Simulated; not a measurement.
# TaTiAlC: energies, forces and stress near the listed structure

A set of self-consistent runs on TaTiAlC under further strains and shifts, swapped elements, distortions that keep the symmetry, to map its energy surface near the listed cell.

Method: DFT PBE, scalar-relativistic, plane waves, PAW.

1 further run of the same task is left out (set aside as unsound or not needed).

### 1 Starting point

The structure is trigonal, space group P-3m1 (No. 164). Conventional cell: a = 3.088 Å, b = 3.088 Å, c = 13.838 Å, α = 90.00°, β = 90.00°, γ = 120.00°. Around Ti (site symmetry 3m) lie 3 C at 2.12 Å. Around Ta (site symmetry 3m) lie 3 C at 2.18 Å. Around Al (site symmetry 3m) lie 3 Ti at 2.87 Å and 3 Ta at 2.89 Å and 6 Al at 3.09 Å. C (site symmetry -3m) has 6 Ta at 2.18 Å as nearest neighbours. C (site symmetry -3m) is surrounded by 6 Ti at 2.12 Å.

As a file:

```xyz
8
Lattice="3.0878 0.0000 0.0000 -1.5439 2.6741 0.0000 0.0000 0.0000 13.8384" Properties=species:S:1:pos:R:3 pbc="T T T"
Ti    1.5439    0.8914   12.6923
Ti    0.0000    1.7828    1.1460
Ta    0.0000    1.7828    5.6676
Ta    1.5439    0.8914    8.1708
Al    0.0000    1.7828   10.4397
Al    1.5439    0.8914    3.3986
C     0.0000    0.0000    6.9192
C     0.0000    0.0000    0.0000
```

The structure comes from the Materials Project (structure only).

### 2 A change within the space group

The change: strain xx, yy, zz, yz, xz, xy = +2.5, +2.5, +8.5, +0.0, +0.0, +0.0 %; atoms moved by 0.03 Å root mean square, at most 0.06 Å.

The input, input.yaml:

```yaml
crystal:
  lattice:
    - [3.1637784734, 0.0, 0.0]
    - [-1.5818892367, 2.7399125299, 0.0]
    - [0.0, 0.0, 15.00907441]
  atoms:
    - { symbol: Ti, position: [0.6666666667, 0.3333333333, 0.9171919149] }
    - { symbol: Ti, position: [0.3333333333, 0.6666666667, 0.0828080851] }
    - { symbol: Ta, position: [0.3333333333, 0.6666666667, 0.4078785294] }
    - { symbol: Ta, position: [0.6666666667, 0.3333333333, 0.5921214706] }
    - { symbol: Al, position: [0.3333333333, 0.6666666667, 0.7584035465] }
    - { symbol: Al, position: [0.6666666667, 0.3333333333, 0.2415964535] }
    - { symbol: C, position: [0.0, 0.0, 0.5] }
    - { symbol: C, position: [0.0, 0.0, 0.0] }
basis:
  ecutwfc: 420
kpoints:
  mp_grid: { grid: [12, 12, 4] }
hamiltonian:
  xc: pbe
scf:
  occupations: { method: gaussian, width: 0.1 }
output:
  forces: true
  stress: true
  eigenvalues: true
```

Run with:

```console
$ dft run input.yaml --threads 1 --pin off --max-ram 2560MiB --backend cpu --events-out ev --progress --plain --runs-dir out
```

Output (excerpt; [...] marks lines left out):

```text
Warning: RAYON_NUM_THREADS=1 ignored (pool sized by the plan → 1); use --threads N
[...]
Pseudopotentials: kind: paw
Pseudopotential: Ti, paw, valence charge 12, recommended cutoff 420 eV (normal), Ti.paw
Pseudopotential: Ta, paw, valence charge 13, recommended cutoff 420 eV (normal), Ta.paw
Pseudopotential: Al, paw, valence charge 3, recommended cutoff 420 eV (normal), Al.paw
Pseudopotential: C, paw, valence charge 4, recommended cutoff 420 eV (normal), C.paw
Functional definition: PBE
[...]
Crystal: 8 atoms, lattice volume = 130.106 Å³
Basis set: ecut = 420 eV, 2511 PW (Γ), exchange–correlation on 48×48×216 points (8 copies of the dense FFT grid, shifted against one another)
Bands: 40, of which v1, the nominal top of the filled ones, is band 32 counted from 1 (31 counted from 0)
Symmetry: 12 space group operations
Space group: P-3m1 (ITA 164), of the structure as read, at distance tolerance 5.1e-5 Å
k-points: 69 of 576
[...]
SCF iter   1: F=—  HF=-26444.437554 eV  |F-HF|=—  |Δ(HF+E_count)|=         —  Δρ=4.40e-3  dr2=1.07e-1  ethr=1.77e-3  ⟨swp⟩=6.1  Hψ=11454  notcnv=0
[...]
SCF iter   7: F=-26444.430573 eV  HF=-26444.430573 eV  |F-HF|=2.76e-8  |Δ(HF+E_count)|=   3.66e-9  Δρ=3.92e-6  dr2=3.82e-8  ethr=1.56e-10  ⟨swp⟩=9.9  Hψ=11214  notcnv=0
[...]
SCF converged after 7 iterations
Free energy (F): -26444.430573 eV
[...]
E sigma→0 (E₀):  -26444.424106 eV
Entropy (-TS):   -0.012934 eV (-1.617 meV/atom)
Fermi energy:    11.608995 eV
[...]
--- Forces (eV/Å), atoms counted from 1 ---
  atom   1  Ti     0.00000000    -0.00000000     1.51679719
  atom   2  Ti    -0.00000000     0.00000000    -1.51679719
  atom   3  Ta     0.00000000     0.00000000     1.60692836
  atom   4  Ta    -0.00000000    -0.00000000    -1.60692836
  atom   5  Al    -0.00000000     0.00000000    -0.55056252
  atom   6  Al     0.00000000    -0.00000000     0.55056252
  atom   7  C     -0.00000000    -0.00000000     0.00000000
  atom   8  C     -0.00000000    -0.00000000     0.00000000
[...]
--- Stress (GPa, compression-positive) ---
      -16.268516       0.000000      -0.000000
        0.000000     -16.268516       0.000000
       -0.000000       0.000000     -27.387933
  P = ⅓ Tr σ = -19.9750 GPa (-199.750 kbar)
--- Band table (eV; the first three rows and the last of 69) ---
[...]
```

Run time: 41 s. Hardware: 1 thread of Intel Xeon at 2.50GHz (Skylake/Cascade Lake), shared host; peak memory 0.6 GiB.

### 3 A run with other settings

Edit input.yaml of step 2 so:

```diff
@@ -15,3 +15,3 @@
 basis:
-  ecutwfc: 420
+  ecutwfc: "120 eV"
 kpoints:
@@ -22,5 +22,6 @@
   occupations: { method: gaussian, width: 0.1 }
+  max_iter: 75
 output:
   forces: true
+  eigenvalues: true
   stress: true
-  eigenvalues: true
```

Run with:

```console
$ dft run input.yaml --threads 1 --pin off --max-ram 2560MiB --backend cpu --events-out ev --progress --plain --runs-dir out
```

Output (excerpt; [...] marks lines left out):

```text
Warning: basis.ecutwfc = 120 eV is below the records' recommended 420 eV, and the density's cutoff is lower with it unless basis.ecutrho_ratio is high enough to keep the records' density cutoff: compare with a run at a higher cutoff
Warning: RAYON_NUM_THREADS=1 ignored (pool sized by the plan → 1); use --threads N
[...]
[... 6 set-up lines as earlier in the session ...]
[...]
Crystal: 8 atoms, lattice volume = 130.106 Å³
Basis set: ecut = 120 eV, 381 PW (Γ), exchange–correlation on 24×24×108 points (8 copies of the dense FFT grid, shifted against one another)
[...]
SCF iter  15: F=-26277.807222 eV  HF=-26277.807222 eV  |F-HF|=6.77e-8  |Δ(HF+E_count)|=   2.32e-7  Δρ=5.40e-6  dr2=8.57e-8  ethr=1.56e-10  ⟨swp⟩=2.1  Hψ=8968  notcnv=0
[...]
SCF converged after 15 iterations
Free energy (F): -26277.807222 eV
[...]
E sigma→0 (E₀):  -26277.799550 eV
Entropy (-TS):   -0.015343 eV (-1.918 meV/atom)
Fermi energy:    12.430205 eV
[...]
--- Forces (eV/Å), atoms counted from 1 ---
  atom   1  Ti     0.00000000    -0.00000000    -0.89448970
  atom   2  Ti     0.00000000     0.00000000     0.89448970
  atom   3  Ta     0.00000000     0.00000000    -0.44651694
  atom   4  Ta    -0.00000000    -0.00000000     0.44651694
  atom   5  Al    -0.00000000     0.00000000    -0.58611128
  atom   6  Al     0.00000000    -0.00000000     0.58611128
  atom   7  C     -0.00000000    -0.00000000     0.00000000
  atom   8  C     -0.00000000    -0.00000000     0.00000000
[...]
--- Stress (GPa, compression-positive) ---
       -9.462028       0.000000      -0.000000
        0.000000      -9.462028       0.000000
       -0.000000       0.000000     -14.265696
  P = ⅓ Tr σ = -11.0633 GPa (-110.633 kbar)
--- Band table (eV; the first three rows and the last of 69) ---
[...]
```

Wall time 21 s (1 thread of Intel Xeon at 2.50GHz (Skylake/Cascade Lake), shared host); peak memory 0.38 GiB.

### 4 Can this result be trusted?

The program finished normally, with warnings (cutoff below recommended). Its log warns: «basis.ecutwfc = 120 eV is below the records' recommended 420 eV ...»

Look at the input: basis.ecutwfc is 120 eV. The basis cutoff is far too low: the plane waves can't represent the orbitals near the cores. The potentials' recommended cutoff is 420 eV.

To undo it: set basis.ecutwfc to 420.

```csv
run,ending,energy change,pressure (GPa),gap (eV),force (eV/Å),cycles,time
step 2,converged,0,-20.0,0.00,1.61,7,41 s
altered,converged,+20.83 eV/atom,-11.1,0.00,0.89,15,21 s
```

Changing the cutoff moves the energy by +20.83 eV/atom, and the pressure goes from -20.0 to -11.1 GPa and the largest force goes from 1.61 to 0.89 eV/Å. The lower cutoff gives the higher energy: the smaller basis describes the state less well. The log warns that the cutoff is under what these potentials recommend, so the shift is basis error. Cost: 15 SCF cycles against 7, 21 s against 41 s.

### 5 A distortion that keeps the symmetry

The change: strain xx, yy, zz, yz, xz, xy = -1.2, -1.2, +1.8, +0.0, +0.0, +0.0 %; atoms moved by 0.06 Å root mean square, at most 0.11 Å.

The input, input.yaml:

```yaml
crystal:
  lattice:
    - [3.052246482, 0.0, 0.0]
    - [-1.526123241, 2.643322992, 0.0]
    - [0.0, 0.0, 14.094082708]
  atoms:
    - { symbol: Ti, position: [0.6666666667, 0.3333333333, 0.9091112122] }
    - { symbol: Ti, position: [0.3333333333, 0.6666666667, 0.0908887878] }
    - { symbol: Ta, position: [0.3333333333, 0.6666666667, 0.4123321026] }
    - { symbol: Ta, position: [0.6666666667, 0.3333333333, 0.5876678974] }
    - { symbol: Al, position: [0.3333333333, 0.6666666667, 0.7528945854] }
    - { symbol: Al, position: [0.6666666667, 0.3333333333, 0.2471054146] }
    - { symbol: C, position: [0.0, 0.0, 0.5] }
    - { symbol: C, position: [0.0, 0.0, 0.0] }
basis:
  ecutwfc: 420
kpoints:
  mp_grid: { grid: [12, 12, 4] }
hamiltonian:
  xc: pbe
scf:
  occupations: { method: gaussian, width: 0.1 }
output:
  forces: true
  stress: true
  eigenvalues: true
  populations: true
```

Run with:

```console
$ dft run input.yaml --threads 1 --pin off --max-ram 2560MiB --backend cpu --events-out ev --progress --plain --runs-dir out
```

Output (excerpt; [...] marks lines left out):

```text
Warning: RAYON_NUM_THREADS=1 ignored (pool sized by the plan → 1); use --threads N
[...]
[... 6 set-up lines as earlier in the session ...]
[...]
Crystal: 8 atoms, lattice volume = 113.712 Å³
Basis set: ecut = 420 eV, 2171 PW (Γ), exchange–correlation on 48×48×192 points (8 copies of the dense FFT grid, shifted against one another)
Bands: 40, of which v1, the nominal top of the filled ones, is band 32 counted from 1 (31 counted from 0)
[... 1 set-up line as earlier in the session ...]
Space group: P-3m1 (ITA 164), of the structure as read, at distance tolerance 4.8e-5 Å
[...]
  atom   1  Ti    -0.00000000     0.00000000     2.29693518
  atom   2  Ti     0.00000000    -0.00000000    -2.29693518
  atom   3  Ta     0.00000000    -0.00000000    -1.01743301
  atom   4  Ta    -0.00000000     0.00000000     1.01743301
  atom   5  Al     0.00000000    -0.00000000    -0.44938828
  atom   6  Al    -0.00000000     0.00000000     0.44938828
  atom   7  C     -0.00000000    -0.00000000     0.00000000
  atom   8  C     -0.00000000     0.00000000     0.00000000
[...]
--- Stress (GPa, compression-positive) ---
        2.363113       0.000000      -0.000000
        0.000000       2.363113       0.000000
        0.000000       0.000000      -5.803866
  P = ⅓ Tr σ = -0.3592 GPa (-3.592 kbar)
--- Band table (eV; the first three rows and the last of 69) ---
[...]
--- Löwdin populations: 8 sites ---
  site symbol       q [e]
     0     Ti     11.2856
     1     Ti     11.2856
     2     Ta     12.4320
     3     Ta     12.4320
     4     Al      3.3717
     5     Al      3.3717
     6      C      4.6726
     7      C      4.7926
  spilling = 0.005566 (of n_electrons = 64.000000)
```

Wall time 46 s (1 thread of Intel Xeon at 2.50GHz (Skylake/Cascade Lake), shared host); peak memory 0.55 GiB.

By site:

```csv
atom,Löwdin electrons
Ti1,11.29
Ti2,11.29
Ta3,12.43
Ta4,12.43
Al5,3.37
Al6,3.37
C7,4.67
C8,4.79
```

The Löwdin counts miss 0.36 of the 64 electrons, which the atomic orbitals do not span, so they are no charges.

### 6 One element swapped, cell strained: Ti → Fe, first probe

Against the listed cell: Fe takes all sites of Ti, and lengths are scaled by 0.968 as a first guess of the size; strain xx, yy, zz, yz, xz, xy = -3.8, -3.8, -3.8, +0.0, +0.0, +0.0 %.

The input, input.yaml:

```yaml
crystal:
  lattice:
    - [2.8746205458, 0.0, 0.0]
    - [-1.4373102729, 2.4894944189, 0.0]
    - [0.0, 0.0, 12.8828847217]
  atoms:
    - { symbol: Fe, position: [0.6666666667, 0.3333333333, 0.917186], spin: 4.0 }
    - { symbol: Fe, position: [0.3333333333, 0.6666666667, 0.082814], spin: 4.0 }
    - { symbol: Ta, position: [0.3333333333, 0.6666666667, 0.409555] }
    - { symbol: Ta, position: [0.6666666667, 0.3333333333, 0.590445] }
    - { symbol: Al, position: [0.3333333333, 0.6666666667, 0.754405] }
    - { symbol: Al, position: [0.6666666667, 0.3333333333, 0.245595] }
    - { symbol: C, position: [0.0, 0.0, 0.5] }
    - { symbol: C, position: [0.0, 0.0, 0.0] }
basis:
  ecutwfc: 420
kpoints:
  mp_grid: { grid: [6, 6, 2] }
hamiltonian:
  xc: pbe
scf:
  occupations: { method: gaussian, width: 0.1 }
  lower_state_search: "off"
output:
  forces: true
  stress: true
  eigenvalues: true
  populations: true
magnetization:
  spin_polarized: true
```

Run with:

```console
$ dft run input.yaml --threads 1 --pin off --max-ram 2560MiB --backend cpu --events-out ev --progress --plain --runs-dir out
```

Output (excerpt; [...] marks lines left out):

```text
[...]
SCF converged after 16 iterations
Magnetization: 3.0081 μB (37.5041 up, 34.4959 down)
Absolute magnetization: 3.4545 μB (∫|ρ↑−ρ↓|, with the PAW one-centre terms)
Spin contamination: 0.0973 ħ² per cell (⟨S²⟩ above its minimum at these occupations)
[...]
Free energy (F): -30402.635149 eV
[...]
E sigma→0 (E₀):  -30402.629522 eV
Entropy (-TS):   -0.011256 eV (-1.407 meV/atom)
Fermi energy:    16.963338 eV
[...]
--- Forces (eV/Å), atoms counted from 1 ---
  atom   1  Fe     0.00000000     0.00000000     0.99185664
  atom   2  Fe    -0.00000000    -0.00000000    -0.99185664
  atom   3  Ta    -0.00000000    -0.00000000    -4.40543814
  atom   4  Ta     0.00000000     0.00000000     4.40543814
  atom   5  Al     0.00000000    -0.00000000     1.93663343
  atom   6  Al    -0.00000000     0.00000000    -1.93663343
  atom   7  C     -0.00000000    -0.00000000     0.00000000
  atom   8  C     -0.00000000    -0.00000000     0.00000000
[...]
--- Stress (GPa, compression-positive) ---
       31.752261       0.000000       0.000000
        0.000000      31.752261       0.000000
        0.000000       0.000000      30.825603
  P = ⅓ Tr σ = 31.4434 GPa (314.434 kbar)
--- Band table (eV; the first three rows and the last of 28) ---
[...]
--- Löwdin populations: 8 sites ---
  site symbol       q [e]    m [muB]
     0     Fe     15.4054     1.5203
     1     Fe     15.4054     1.5203
     2     Ta     12.5757     0.0511
     3     Ta     12.5757     0.0511
     4     Al      3.2152     0.0008
     5     Al      3.2152     0.0008
     6      C      4.5704     0.0102
     7      C      4.6128    -0.1196
  spilling = 0.005889 (of n_electrons = 72.000000)
```

Wall time 26 s (1 thread of Intel Xeon at 2.50GHz (Skylake/Cascade Lake), shared host); peak memory 0.46 GiB.

Site by site:

```csv
atom,moment in the atom's sphere (μB),Löwdin electrons
Fe1,1.40,15.41
Fe2,1.40,15.41
Ta3,0.02,12.58
Ta4,0.02,12.58
Al5,0.00,3.22
Al6,0.00,3.22
C7,0.01,4.57
C8,-0.09,4.61
```

The Löwdin counts miss 0.42 of the 72 electrons, which the atomic orbitals do not span, so they are no charges.

[end of part 1 of 2]
